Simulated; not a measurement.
# Bi (010): surface energy and levels, part 2 of 3

The task, for Bi: find the bulk's equilibrium cell, then compute energy, relaxation and work function or band edges of the (010) face.

DFT PBE, scalar-relativistic, plane waves, PAW.

## Step 4: The bulk in the cell of the plane

input.yaml reads:

```yaml
crystal:
  lattice:
    - [3.3570388205, 0.0, 0.0]
    - [0.0516604882, 6.358940691, 0.0]
    - [-1.6526891662, 3.1794703455, 3.188919801]
  atoms:
    - { symbol: Bi, position: [0.1280148981, 0.75025393, 0.0] }
    - { symbol: Bi, position: [0.8719851019, 0.24974607, 0.0] }
basis:
  ecutwfc: 420
kpoints:
  mp_grid: { grid: [10, 6, 11] }
hamiltonian:
  xc: pbe
scf:
  occupations: { method: gaussian, width: 0.1 }
output:
  forces: true
  stress: true
  eigenvalues: true
```

Launch:

```sh
dft run input.yaml --threads 1 --pin off --max-ram 3072MiB --backend cpu --events-out ev --progress --plain --runs-dir out
```

What it wrote, shortened:

```text
[...]
SCF converged after 7 iterations
Free energy (F): -24793.011865 eV
[...]
E sigma→0 (E₀):  -24793.008791 eV
Entropy (-TS):   -0.006148 eV (-3.074 meV/atom)
Fermi energy:    10.279853 eV
[...]
--- Forces (eV/Å), atoms counted from 1 ---
  atom   1  Bi    -0.02779725     0.00254313     0.02109753
  atom   2  Bi     0.02779725    -0.00254313    -0.02109753
[...]
--- Stress (GPa, compression-positive) ---
        0.802604       0.029176      -0.256103
        0.029176      -0.617177      -0.013295
       -0.256103      -0.013295      -0.239646
  P = ⅓ Tr σ = -0.0181 GPa (-0.181 kbar)
--- Band table (eV; the first three rows and the last of 332) ---
  k-point 0: bands = ["-12.7124", "-12.6807", "-12.6359", "-12.6154", "-12.5109", "-12.5026", "-12.5000", "-12.4997", "-12.4539", "-12.3667", "-2.8119", "1.1039", "7.3143", "7.3386", "13.0628", "13.6036", "13.6494", "14.5534", "14.6007"]
[...]
```

It took 30 s on 1 thread of an x86-64 CPU, shared host; peak memory 0.64 GiB.

The bulk reference has the slab's in-plane cell, mesh and smearing. Its energy with the smearing taken to zero: -12396.5044 eV/atom.

## Step 5: The (010) slab

Miller indices refer to the conventional cell of the relaxed bulk, C2/m (No. 12): a = 7.167 Å, b = 6.378 Å, c = 3.357 Å, α = 90.00°, β = 117.47°, γ = 90.00°.

Cut from the relaxed bulk: a (010) slab, 9.6 Å thick as cut, with 15 Å of vacuum; its outer planes are Bi (top) and Bi (bottom).

The slab as cut. Its planes from the bottom up:

```csv
plane,atoms per cell,height over the lowest (Å)
1,Bi2,0.00
2,Bi2,3.19
3,Bi2,6.38
4,Bi2,9.57
```

## Step 6: Single point on the unrelaxed (010) slab

The cell repeats along c, and a dipole correction in the vacuum removes the field between the copies.

input.yaml reads:

```yaml
crystal:
  lattice:
    - [3.3570388205, 0.0, 0.0]
    - [0.0516604882, 6.358940691, 0.0]
    - [0.0, 0.0, 24.5667594029]
  atoms:
    - { symbol: Bi, position: [0.6280148981, 0.25025393, 0.3052905708] }
    - { symbol: Bi, position: [0.3719851019, 0.74974607, 0.3052905708] }
    - { symbol: Bi, position: [0.1280148981, 0.75025393, 0.4350968569] }
    - { symbol: Bi, position: [0.8719851019, 0.24974607, 0.4350968569] }
    - { symbol: Bi, position: [0.6280148981, 0.25025393, 0.5649031431] }
    - { symbol: Bi, position: [0.3719851019, 0.74974607, 0.5649031431] }
    - { symbol: Bi, position: [0.1280148981, 0.75025393, 0.6947094292] }
    - { symbol: Bi, position: [0.8719851019, 0.24974607, 0.6947094292] }
basis:
  ecutwfc: 420
kpoints:
  mp_grid: { grid: [10, 6, 1] }
hamiltonian:
  xc: pbe
scf:
  occupations: { method: gaussian, width: 0.1 }
output:
  forces: true
  stress: true
  eigenvalues: true
  write_density: true
  write_potential: true
  elf: true
  volumetric_format: npy
efield:
  axis: 3
  dipole_correction: true
  ramp_width: 0.04
```

Launch:

```sh
dft run input.yaml --threads 1 --pin off --max-ram 3072MiB --backend cpu --events-out ev --progress --plain --runs-dir out
```

What it wrote:

```text
Warning: RAYON_NUM_THREADS=1 ignored (pool sized by the plan → 1); use --threads N
[... 8 set-up lines as earlier in the session ...]
Crystal: 8 atoms, lattice volume = 524.432 Å³
Basis set: ecut = 420 eV, 10259 PW (Γ), exchange–correlation on 48×90×360 points (8 copies of the dense FFT grid, shifted against one another)
Bands: 72, of which v1, the nominal top of the filled ones, is band 60 counted from 1 (59 counted from 0)
Symmetry: 2 space group operations
k-points: 32 of 60
[... 6 set-up lines as earlier in the session ...]
SCF iter   1: F=—  HF=-99171.237702 eV  |F-HF|=—  |Δ(HF+E_count)|=         —  Δρ=1.20e-3  dr2=2.14e-2  ethr=1.77e-3  p=0.000 e·Å  D=7.62e-14 V/Å  ΔV_dip=-0.00 eV  dr2_dipole=1.09e-7  V_vac-E_F(+/−)=4.20/4.20 eV  ⟨swp⟩=8.8  Hψ=9930  notcnv=0  defer=6
efield: sawtooth ramp at fractional position 0.9800 (placed from the atoms, in the widest stretch of the axis that holds none; the zero of the levels goes with the place), width 0.0400; the density the first Hamiltonian is built on has a dipole p = 0.000 e·Å; the dipole correction subtracts the counter field D = 7.62e-14 V/Å, which shifts the + side's vacuum level by -0.00 eV against the − side's; the planar-averaged density in the ramp window peaks in size at 5.9e-5 e/Å³
preconditioner: auto → LDOS  [metal: Δε(μ)=0.010 eV  Ē_g=19.190 eV  σ=0.100 eV  W_gap=0.06  n_scr=86 (ndim 8)  ℏωp=17.8 eV  f_vac=0.447  D(μ)=6.44/eV (n_scr^D=28)  β→1.0]
SCF iter   2: F=—  HF=-99171.237508 eV  |F-HF|=—  |Δ(HF+E_count)|=   1.93e-4  Δρ=4.93e-4  dr2=1.95e-3  ethr=1.78e-5  p=0.000 e·Å  D=3.50e-6 V/Å  ΔV_dip=-0.00 eV  dr2_dipole=2.18e-7  V_vac-E_F(+/−)=4.14/4.14 eV  ⟨swp⟩=2.3  Hψ=4615  notcnv=0  defer=29
SCF iter   3: F=—  HF=-99171.237815 eV  |F-HF|=—  |Δ(HF+E_count)|=   3.06e-4  Δρ=3.05e-4  dr2=9.03e-4  ethr=1.63e-6  p=0.000 e·Å  D=1.41e-6 V/Å  ΔV_dip=-0.00 eV  dr2_dipole=1.12e-11  V_vac-E_F(+/−)=4.13/4.13 eV  ⟨swp⟩=2.0  Hψ=4087  notcnv=0  defer=29
SCF iter   4: F=—  HF=-99171.237602 eV  |F-HF|=—  |Δ(HF+E_count)|=   2.12e-4  Δρ=7.45e-5  dr2=5.70e-5  ethr=7.52e-7  p=0.000 e·Å  D=1.15e-6 V/Å  ΔV_dip=-0.00 eV  dr2_dipole=1.15e-9  V_vac-E_F(+/−)=4.14/4.14 eV  ⟨swp⟩=2.0  Hψ=4045  notcnv=0  defer=29
SCF iter   5: F=—  HF=-99171.237556 eV  |F-HF|=—  |Δ(HF+E_count)|=   4.66e-5  Δρ=1.81e-5  dr2=4.05e-6  ethr=4.75e-8  p=0.000 e·Å  D=3.63e-7 V/Å  ΔV_dip=-0.00 eV  dr2_dipole=3.28e-11  V_vac-E_F(+/−)=4.14/4.14 eV  ⟨swp⟩=3.0  Hψ=4263  notcnv=0  defer=29
SCF iter   6: F=—  HF=-99171.237555 eV  |F-HF|=—  |Δ(HF+E_count)|=   3.82e-7  Δρ=4.18e-6  dr2=1.12e-7  ethr=3.37e-9  p=0.000 e·Å  D=1.72e-7 V/Å  ΔV_dip=-0.00 eV  dr2_dipole=2.87e-11  V_vac-E_F(+/−)=4.14/4.14 eV  ⟨swp⟩=2.0  Hψ=4053  notcnv=0  defer=29
SCF iter   7: F=-99171.237555 eV  HF=-99171.237555 eV  |F-HF|=1.09e-9  |Δ(HF+E_count)|=   1.70e-8  Δρ=1.03e-6  dr2=9.64e-9  ethr=8.33e-11  p=0.000 e·Å  D=4.84e-8 V/Å  ΔV_dip=-0.00 eV  dr2_dipole=1.12e-12  V_vac-E_F(+/−)=4.14/4.14 eV  ⟨swp⟩=16.8  Hψ=20091  notcnv=0
SCF 1 converged in 7 iterations: F = -99171.237555 eV  dr2 = 9.64e-9
WARN: The output density's exchange-correlation potential varies sharply where the density is thin. Do not read a vacuum level from v_tot or v_xc, or from such a field of the output density. On a cell that repeats whose density bears no net charge and no dipole along the vacuum's axis use v_es (v_loc + v_h of the components); under efield.dipole_correction with no amplitude use v_es + v_field, which holds any external_charges[].barrier, or the levels of the report's work_function block, which leave it out; under a non-zero efield.amplitude the vacuum is tilted and has no level; on a cell that repeats and bears such a dipole with no correction it is tilted too, and efield.dipole_correction with no amplitude gives each side of its ramp a level where efield: is served; in a cell that repeats whose density bears a net charge (total_charge, or a fill off its count) it is curved and has none; of a slab under crystal.periodic whose density bears no net charge use v_es, which has a level on each side, short of where the two are joined; of another it falls or rises all the way out and has none; of a slab beside external_charges read slab_vacuum_level instead, which it has where they leave it neutral. The grid or the basis barely resolves most such structure, and the values can differ between equally converged runs; as a rule a tighter scf.convergence.dr2_threshold does not remove it. Where the density itself ripples (under the LDA too) a higher basis.ecutwfc lessens it. The files hold the spikes' plane waves up to the density's cutoff. Files: v_tot_of_output_density and the like, and their columns of v_z.tsv (output.write_potential); v_xc_of_output_density and the like, and their columns of v_comp_z.tsv (output.write_potential_components). Measured: with its Gaussian average of σ = 0.25 Å subtracted twice, the exchange-correlation potential is over 0.1 eV at 2941 of the grid points where the equally averaged density (valence and model cores) is under 1e-3 e/Å³, and 0.834 eV at the most among them, at an averaged density of 7.9e-8 e/Å³. See output.write_potential in the manual, Limitations
SCF converged after 7 iterations
Free energy (F): -99171.237555 eV
Harris-Foulkes:  -99171.237555 eV  (|F-HF|=1.09e-9)
Internal energy: -99171.204480 eV  (E = F + TS)
E sigma→0 (E₀):  -99171.221017 eV
Entropy (-TS):   -0.033076 eV (-4.134 meV/atom)
Fermi energy:    3.343313 eV
Dipole field:    D = -0.000001 V/Å  (p = -0.000002 e·Å, saw-weighted, corrected)
Work function:   Φ+ = 4.1380 eV   Φ− = 4.1380 eV
Levels:          The Fermi level and band energies are counted from a zero that moves with the ramp; work functions are not
--- Per-component energies (eV) ---
  E_band       = -1641.675637
  E_kinetic    = 2411.569372
  E_local      = -72796.179321  (includes V_loc(G=0)·N_el)
  E_nonlocal   = 4476.838644
  E_hartree    = 33851.413692
  E_xc         = -1206.491794
  E_vxc        = -1148.695675  (∫ρ·V_xc dr)
  E_paw        = -85304.614445  (= ΣΔE_a)
  E_vpaw       = -2288.053585  (= ΣTr[D̂ρ^β])
  E_aug_tail   = -0.003477  (compensation charges beyond the density's cutoff)
  E_efield     = 0.000000  (sawtooth field / dipole correction)
  E_vefield    = 0.000000  (∫n·V_field dr)
  E_ewald      = 19396.262849
  E_smearing   = -0.033076  (= −TS)
  E_closure    = -0.000000  (closes the sum)
  Σ components = -99171.237555   (vs F -99171.237555, Δ=0.00e0)
--- Forces (eV/Å), atoms counted from 1 ---
  atom   1  Bi     0.00024736     0.00112605     0.27714090
  atom   2  Bi    -0.00024736    -0.00112605     0.27714090
  atom   3  Bi     0.01696799    -0.00263779    -0.35738658
  atom   4  Bi    -0.01696799     0.00263779    -0.35738658
  atom   5  Bi     0.01696802    -0.00263780     0.35738662
  atom   6  Bi    -0.01696802     0.00263780     0.35738662
  atom   7  Bi     0.00024732     0.00112595    -0.27714083
  atom   8  Bi    -0.00024732    -0.00112595    -0.27714083
  max |Σ_I F_I| component: 2.19e-7 eV/Å
--- Stress (GPa, compression-positive) ---
       -0.363950      -0.010529       0.000000
       -0.010529      -0.566724       0.000000
        0.000000       0.000000      -0.923794
  P = ⅓ Tr σ = -0.6182 GPa (-6.182 kbar)
--- Band table (eV; the first three rows and the last of 32) ---
  k-point 0: bands = ["-19.6741", "-19.6698", "-19.6533", "-19.6495", "-19.6304", "-19.5779", "-19.5744", "-19.5315", "-19.5294", "-19.5291", "-19.5140", "-19.5114", "-19.4942", "-19.4936", "-19.4930", "-19.4927", "-19.4890", "-19.4844", "-19.4830", "-19.4696", "-19.4652", "-19.4524", "-19.4514", "-19.4180", "-19.4129", "-19.4019", "-19.3968", "-19.3959", "-19.3521", "-19.3521", "-19.3424", "-19.3423", "-19.3355", "-19.3344", "-19.3332", "-19.3287", "-19.3164", "-19.3160", "-19.2703", "-19.2660", "-9.6010", "-9.1101", "-8.4998", "-8.0022", "-7.6287", "-7.1415", "-6.5325", "-6.0379", "-1.4347", "-1.0123", "-0.9345", "-0.3275", "0.1669", "0.4904", "1.0109", "2.4811", "2.5953", "4.6979", "4.7097", "6.5733", "6.7914", "6.8560", "6.8777", "6.8915", "6.9885", "7.1538", "7.2388", "7.3357", "7.3999", "7.5272", "7.5307", "7.6100"]
  k-point 1: bands = ["-19.6692", "-19.6673", "-19.6542", "-19.6466", "-19.6333", "-19.5735", "-19.5689", "-19.5274", "-19.5272", "-19.5268", "-19.5262", "-19.5196", "-19.5088", "-19.4964", "-19.4929", "-19.4890", "-19.4832", "-19.4792", "-19.4755", "-19.4667", "-19.4659", "-19.4558", "-19.4543", "-19.4132", "-19.4093", "-19.4081", "-19.3920", "-19.3910", "-19.3559", "-19.3547", "-19.3390", "-19.3383", "-19.3351", "-19.3345", "-19.3331", "-19.3289", "-19.3201", "-19.3196", "-19.2747", "-19.2712", "-9.5107", "-9.0201", "-8.4102", "-7.9135", "-7.8368", "-7.3498", "-6.7416", "-6.2477", "-0.9959", "-0.9158", "-0.4941", "0.1170", "0.5882", "0.6165", "0.8029", "2.3708", "2.5803", "4.4483", "4.8058", "5.6630", "6.1870", "6.7281", "6.7540", "6.8090", "6.9386", "6.9655", "6.9948", "7.2324", "7.2816", "7.3934", "7.4780", "7.5152"]
  k-point 2: bands = ["-19.6625", "-19.6608", "-19.6562", "-19.6411", "-19.6305", "-19.5629", "-19.5608", "-19.5539", "-19.5318", "-19.5234", "-19.5204", "-19.5147", "-19.5122", "-19.5108", "-19.4964", "-19.4845", "-19.4841", "-19.4708", "-19.4706", "-19.4689", "-19.4652", "-19.4578", "-19.4547", "-19.4229", "-19.3998", "-19.3985", "-19.3795", "-19.3787", "-19.3659", "-19.3629", "-19.3446", "-19.3433", "-19.3326", "-19.3297", "-19.3288", "-19.3280", "-19.3209", "-19.3207", "-19.2868", "-19.2850", "-9.2454", "-8.7556", "-8.3136", "-8.1470", "-7.8254", "-7.6511", "-7.2182", "-6.7250", "-0.6353", "0.1636", "0.3241", "0.6706", "0.8737", "1.2914", "1.7934", "1.8749", "2.8691", "3.6959", "3.9046", "4.2044", "4.8654", "5.1102", "5.4127", "6.1616", "6.9866", "7.0826", "7.1859", "7.2662", "7.3349", "7.4687", "7.4853", "7.5614"]
  k-point 31: bands = ["-19.6287", "-19.6264", "-19.6076", "-19.6069", "-19.5735", "-19.5733", "-19.5598", "-19.5587", "-19.5223", "-19.5214", "-19.5207", "-19.5179", "-19.4838", "-19.4816", "-19.4715", "-19.4705", "-19.4579", "-19.4577", "-19.4493", "-19.4483", "-19.4220", "-19.4210", "-19.4185", "-19.4173", "-19.3966", "-19.3964", "-19.3788", "-19.3788", "-19.3484", "-19.3482", "-19.3456", "-19.3455", "-19.3144", "-19.3119", "-19.3113", "-19.3087", "-19.2717", "-19.2716", "-19.2691", "-19.2691", "-7.0609", "-7.0120", "-6.6472", "-6.5997", "-6.1772", "-6.1325", "-5.8748", "-5.8342", "-0.8177", "-0.8011", "-0.6086", "-0.5896", "-0.1065", "-0.0846", "0.3341", "0.3569", "1.9211", "1.9677", "3.4191", "3.4674", "4.1005", "4.2449", "4.4497", "4.5766", "4.8996", "5.0064", "5.0259", "5.0700", "5.1713", "5.2461", "5.2983", "5.3090"]
```

It took 2.3 min on 1 thread of an x86-64 CPU, shared host; peak memory 1.1 GiB.

From the log: work function 4.14 eV.

Density in a lattice plane of the grid's cell (edges 3.36 and 24.57 Å, at 0.250 of the third edge), which holds Bi.

Ten even steps from ' ' (0.00 e/Å³) to '@' (7.42 e/Å³):
```
            
            
            
            
            
##      --@@
            
      ....  
      ++##::
            
++      ::##
..        ..
            
      ##@@--
            
            
            
            
            
            
```
Columns run along the first of these edges and rows up along the second, over one cell in 6 and 20 even steps from the bottom left corner. Atoms in the plane (fractional): Bi at (0.63, 0.31), Bi at (0.87, 0.44), Bi at (0.63, 0.56), Bi at (0.87, 0.69).

ELF in the same plane.

Values, 12 rows by 6 columns:
```
0.00 0.00 0.00 0.00 0.00 0.00
0.01 0.01 0.00 0.01 0.01 0.02
0.53 0.38 0.19 0.35 0.55 0.55
0.43 0.39 0.29 0.36 0.42 0.36
0.38 0.31 0.42 0.31 0.18 0.42
0.29 0.14 0.14 0.28 0.37 0.37
0.31 0.42 0.31 0.38 0.42 0.17
0.37 0.29 0.39 0.42 0.35 0.42
0.35 0.19 0.38 0.53 0.55 0.55
0.01 0.00 0.01 0.01 0.02 0.01
0.00 0.00 0.00 0.00 0.00 0.00
0.00 0.00 0.00 0.00 0.00 0.00
```
Columns run along the first of these edges and rows up along the second, over one cell in 6 and 12 even steps from the bottom left corner. Atoms in the plane (fractional): Bi at (0.63, 0.31), Bi at (0.87, 0.44), Bi at (0.63, 0.56), Bi at (0.87, 0.69).

Both are smooth fields of the valence electrons: close to the nuclei they are not physical.

Outside the cores ELF peaks at 0.58 beside Bi, off the lines to its neighbours, 1.5 Å from Bi; 0.48 on the Bi–Bi line, 1.5 Å from Bi.

## Step 7: A further run, with the input changed

Edit input.yaml of step 6 so:

```diff
@@ -17,3 +17,3 @@
 kpoints:
-  mp_grid: { grid: [10, 6, 1] }
+  mp_grid: { grid: [1, 1, 1] }
 hamiltonian:
@@ -22,10 +22,7 @@
   occupations: { method: gaussian, width: 0.1 }
+  max_iter: 100
 output:
   forces: true
+  eigenvalues: true
   stress: true
-  eigenvalues: true
-  write_density: true
-  write_potential: true
-  elf: true
-  volumetric_format: npy
 efield:
```

Launch:

```sh
dft run input.yaml --threads 1 --pin off --max-ram 3072MiB --backend cpu --events-out ev --progress --plain --runs-dir out
```

What it wrote, shortened:

```text
Warning: RAYON_NUM_THREADS=1 ignored (pool sized by the plan → 1); use --threads N
[...]
[... 3 set-up lines as earlier in the session ...]
[...]
Crystal: 8 atoms, lattice volume = 524.432 Å³
Basis set: ecut = 420 eV, 10259 PW (Γ), exchange–correlation on 48×90×360 points (8 copies of the dense FFT grid, shifted against one another)
[...]
  atom   4  Bi    -0.69592693     0.03387667     0.62250944
  atom   5  Bi     0.69591686    -0.03387860    -0.62251040
  atom   6  Bi    -0.69591686     0.03387860    -0.62251040
  atom   7  Bi     0.05611550    -0.02966421     2.93102191
  atom   8  Bi    -0.05611550     0.02966421     2.93102191
[...]
--- Stress (GPa, compression-positive) ---
      -26.874025      -0.083254       0.000000
       -0.083254      -3.238336       0.000000
        0.000000       0.000000      15.920098
  P = ⅓ Tr σ = -4.7308 GPa (-47.308 kbar)
--- Band table (eV) ---
[...]
```

It took 6 s on 1 thread of an x86-64 CPU, shared host; peak memory 0.54 GiB.

## Step 8: Checking the result

This run ends as converged. It gives a largest force of 2.9 eV/Å, far from the sound run.

In the input, kpoints.mp_grid.grid is [1, 1, 1]. One k-point can't sample the Brillouin zone of so small a cell.

The way back: set kpoints.mp_grid.grid to [10, 6, 1].

```csv
run,ending,energy change,gap (eV),force (eV/Å),cycles,time
step 6,converged,0,0.00,0.36,7,2.3 min
altered,converged,+76.5 meV/atom,0.14,2.93,12,6 s
```

Changing the k-point mesh moves the energy by +76.5 meV/atom, and the mesh shows a spacing of 0.14 eV at the Fermi level, which on a coarse mesh need not be a gap and the largest force goes from 0.36 to 2.93 eV/Å. The energy is not variational in the mesh, so the sign tells nothing. A gap read on a mesh depends on which points the mesh holds, and a coarse mesh shifts the density too.

[end of part 2 of 3]
